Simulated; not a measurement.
**Al2Cu: random displacements**

Aim: for Al2Cu, compute energies and forces of randomly disturbed cells.

Method: DFT PBE, scalar-relativistic, plane waves, PAW.

3 further runs of the same task are left out: 1 that didn't finish, 2 set aside as unsound or not needed.

## 1. Starting point

Symmetry: I4/mcm, No. 140, tetragonal system. Conventional cell: a = 6.052 Å, b = 6.052 Å, c = 4.883 Å, α = 90.00°, β = 90.00°, γ = 90.00°. Al (site symmetry m2m) is surrounded by 4 Cu at 2.58 Å and 3 Al at 2.72 to 2.90 Å. Cu (site symmetry 422) is surrounded by 2 Cu at 2.44 Å and 8 Al at 2.58 Å.

Structure file:

```cif
data_structure
_symmetry_space_group_name_H-M 'P 1'
_symmetry_Int_Tables_number 1
_cell_length_a 4.9272
_cell_length_b 4.9272
_cell_length_c 4.9272
_cell_angle_alpha 104.215
_cell_angle_beta 104.215
_cell_angle_gamma 120.589
_cell_volume 89.44
loop_
_atom_site_label
_atom_site_type_symbol
_atom_site_fract_x
_atom_site_fract_y
_atom_site_fract_z
_atom_site_occupancy
Al1 Al 0.15872 0.65872 0.81744 1
Al2 Al 0.65872 0.84128 0.50000 1
Al3 Al 0.84128 0.34128 0.18256 1
Al4 Al 0.34128 0.15872 0.50000 1
Cu1 Cu 0.75000 0.75000 0.00000 1
Cu2 Cu 0.25000 0.25000 0.00000 1
```

It is the result of an earlier relaxation at this level (volume 14.91 Å³/atom; gap on the mesh: none (metal)).

## 2. Zero of energy

The reference gives a free energy of -15401.3406 eV, pressure 0.08 GPa, largest force 0.019 eV/Å and gap on the mesh none (metal). It was computed beforehand with the settings of the runs below.

## 3. Setting up random displacements

All atoms are moved at random with no net shift, in some cells together with a random strain.

## 4. At rms move = 0.054 Å

File input.yaml:

```yaml
crystal:
  lattice:
    - [-3.0261888817, 3.0261888817, 2.4416174502]
    - [3.0261888817, -3.0261888817, 2.4416174502]
    - [3.0261888817, 3.0261888817, -2.4416174502]
  atoms:
    - { symbol: Al, position: [0.1571737615, 0.6624929264, 0.8110428516] }
    - { symbol: Al, position: [0.6503221706, 0.8310559211, 0.4857783917] }
    - { symbol: Al, position: [0.8309105833, 0.3377587678, 0.1843988633] }
    - { symbol: Al, position: [0.3565760182, 0.1634100006, 0.5068581706] }
    - { symbol: Cu, position: [0.7410286254, 0.7419657083, -0.0011038821] }
    - { symbol: Cu, position: [0.263988841, 0.2633166758, 0.0130256048] }
basis:
  ecutwfc: 420
kpoints:
  mp_grid: { grid: [12, 12, 12] }
hamiltonian:
  xc: pbe
scf:
  occupations: { method: gaussian, width: 0.15 }
output:
  forces: true
  stress: true
  eigenvalues: true
```

The run is started by

```bash
$ dft run input.yaml --threads 2 --pin off --max-ram 5120MiB --backend cpu --events-out ev --progress --plain --runs-dir out
```

What it wrote, shortened:

```text
Warning: RAYON_NUM_THREADS=2 ignored (pool sized by the plan → 2); use --threads N
[...]
Pseudopotentials: kind: paw
Pseudopotential: Al, paw, valence charge 3, recommended cutoff 420 eV (normal), Al.paw
Pseudopotential: Cu, paw, valence charge 19, recommended cutoff 420 eV (normal), Cu.paw
Functional definition: PBE
[...]
Crystal: 6 atoms, lattice volume = 89.440 Å³
Basis set: ecut = 420 eV, 1713 PW (Γ), exchange–correlation on 72×72×72 points (8 copies of the dense FFT grid, shifted against one another)
Bands: 31, of which v1, the nominal top of the filled ones, is band 25 counted from 1 (24 counted from 0)
Symmetry: 1 space group operations
Space group: P1 (ITA 1), of the structure as read, at distance tolerance 4.5e-5 Å
k-points: 868 of 1728 (time reversal used)
[...]
SCF iter   1: F=—  HF=-15401.259239 eV  |F-HF|=—  |Δ(HF+E_count)|=         —  Δρ=5.14e-3  dr2=1.98e-2  ethr=1.77e-3  ⟨swp⟩=7.5  Hψ=131822  notcnv=0
[...]
SCF iter   8: F=-15401.257483 eV  HF=-15401.257483 eV  |F-HF|=1.08e-8  |Δ(HF+E_count)|=   2.90e-8  Δρ=4.23e-6  dr2=1.04e-8  ethr=2.00e-10  ⟨swp⟩=2.7  Hψ=90782  notcnv=0
[...]
SCF converged after 8 iterations
Free energy (F): -15401.257483 eV
[...]
E sigma→0 (E₀):  -15401.246177 eV
Entropy (-TS):   -0.022612 eV (-3.769 meV/atom)
Fermi energy:    10.330383 eV
[...]
--- Forces (eV/Å), atoms counted from 1 ---
  atom   1  Al     0.07390393     0.12124666    -0.12748863
  atom   2  Al     0.43334909     0.43178141     0.13728702
  atom   3  Al    -0.28330912     0.18100411     0.20275413
  atom   4  Al     0.02062388    -0.22156769    -0.19906906
  atom   5  Cu    -0.01882194    -0.06669763     0.81116805
  atom   6  Cu    -0.22574940    -0.44577147    -0.82465203
[...]
--- Stress (GPa, compression-positive) ---
        1.330780       0.174825       0.512993
        0.174825       0.133195       0.177747
        0.512993       0.177747       0.081592
  P = ⅓ Tr σ = 0.5152 GPa (5.152 kbar)
--- Band table (eV; the first three rows and the last of 868) ---
[...]
```

Wall time 2 min (2 threads of Arm Neoverse V2, shared host); peak memory 1.8 GiB.

## 5. At rms move = 0.040 Å

File input.yaml:

```yaml
crystal:
  lattice:
    - [-3.0499158207, 3.0972882885, 2.5087085139]
    - [3.0401956764, -3.0597060601, 2.4500810193]
    - [3.0148651912, 3.0246554306, -2.462128358]
  atoms:
    - { symbol: Al, position: [0.1539980774, 0.6554399634, 0.8149453823] }
    - { symbol: Al, position: [0.6669980151, 0.8531581092, 0.5025315335] }
    - { symbol: Al, position: [0.83758536, 0.3313414386, 0.1808112705] }
    - { symbol: Al, position: [0.3383733351, 0.1637159047, 0.5069348249] }
    - { symbol: Cu, position: [0.744102149, 0.7479461395, -0.0023542542] }
    - { symbol: Cu, position: [0.2589430634, 0.2483984444, -0.0028687571] }
basis:
  ecutwfc: 420
kpoints:
  mp_grid: { grid: [12, 12, 12] }
hamiltonian:
  xc: pbe
scf:
  occupations: { method: gaussian, width: 0.15 }
output:
  forces: true
  stress: true
  eigenvalues: true
```

The run is started by

```bash
$ dft run input.yaml --threads 2 --pin off --max-ram 5120MiB --backend cpu --events-out ev --progress --plain --runs-dir out
```

What it wrote, shortened:

```text
Warning: RAYON_NUM_THREADS=2 ignored (pool sized by the plan → 2); use --threads N
[...]
Pseudopotentials: kind: paw
Pseudopotential: Al, paw, valence charge 3, recommended cutoff 420 eV (normal), Al.paw
Pseudopotential: Cu, paw, valence charge 19, recommended cutoff 420 eV (normal), Cu.paw
Functional definition: PBE
[...]
Crystal: 6 atoms, lattice volume = 91.899 Å³
Basis set: ecut = 420 eV, 1789 PW (Γ), exchange–correlation on 72×72×72 points (8 copies of the dense FFT grid, shifted against one another)
Bands: 31, of which v1, the nominal top of the filled ones, is band 25 counted from 1 (24 counted from 0)
Symmetry: 1 space group operations
Space group: P1 (ITA 1), of the structure as read, at distance tolerance 4.5e-5 Å
k-points: 868 of 1728 (time reversal used)
[...]
SCF iter   1: F=—  HF=-15401.285353 eV  |F-HF|=—  |Δ(HF+E_count)|=         —  Δρ=4.82e-3  dr2=1.73e-2  ethr=1.77e-3  ⟨swp⟩=7.5  Hψ=131506  notcnv=0
[...]
SCF iter   7: F=-15401.283902 eV  HF=-15401.283902 eV  |F-HF|=8.59e-8  |Δ(HF+E_count)|=   1.65e-8  Δρ=1.07e-5  dr2=6.39e-8  ethr=1.92e-10  ⟨swp⟩=4.2  Hψ=89332  notcnv=0
[...]
SCF converged after 7 iterations
Free energy (F): -15401.283902 eV
[...]
E sigma→0 (E₀):  -15401.272165 eV
Entropy (-TS):   -0.023474 eV (-3.912 meV/atom)
Fermi energy:    9.969998 eV
[...]
--- Forces (eV/Å), atoms counted from 1 ---
  atom   1  Al     0.01681687     0.11067707     0.00226817
  atom   2  Al    -0.00037660    -0.03028522    -0.13560826
  atom   3  Al     0.03670642    -0.10350592     0.12980781
  atom   4  Al    -0.34768291    -0.13320738     0.07944824
  atom   5  Cu    -0.02510352     0.14906750     0.26011228
  atom   6  Cu     0.31965183     0.00725343    -0.33603469
[...]
--- Stress (GPa, compression-positive) ---
       -0.907026       0.740577       0.008737
        0.740577      -2.869818      -0.429230
        0.008737      -0.429230      -2.965982
  P = ⅓ Tr σ = -2.2476 GPa (-22.476 kbar)
--- Band table (eV; the first three rows and the last of 868) ---
[...]
```

Run time: 2 min. Hardware: 2 threads of Arm Neoverse V2, shared host; peak memory 1.8 GiB.

## 6. The scan collected

All points in order; energies are free energies above the reference cell:

| rms move (Å) | ΔE (meV/atom) | largest force (eV/Å) | shortest distance (Å) | pressure (GPa) |
| --- | --- | --- | --- | --- |
| 0.000 | 0.0 | 0.02 | 2.44 | 0.1 |
| 0.040 | 9.5 | 0.46 | 2.44 | -2.2 |
| 0.054 | 13.9 | 0.96 | 2.37 | 0.5 |

## 7. Outcome

| quantity | value |
| --- | --- |
| costliest cell | 13.9 meV/atom at an rms move of 0.054 Å |

**Reading.** The cost runs from 9.5 to 13.9 meV/atom. Energy over the square of the rms move lies between 4.7 and 5.9 eV/Å² per atom; a harmonic solid under isotropic random moves would keep it roughly constant, while strain and close contacts change it.
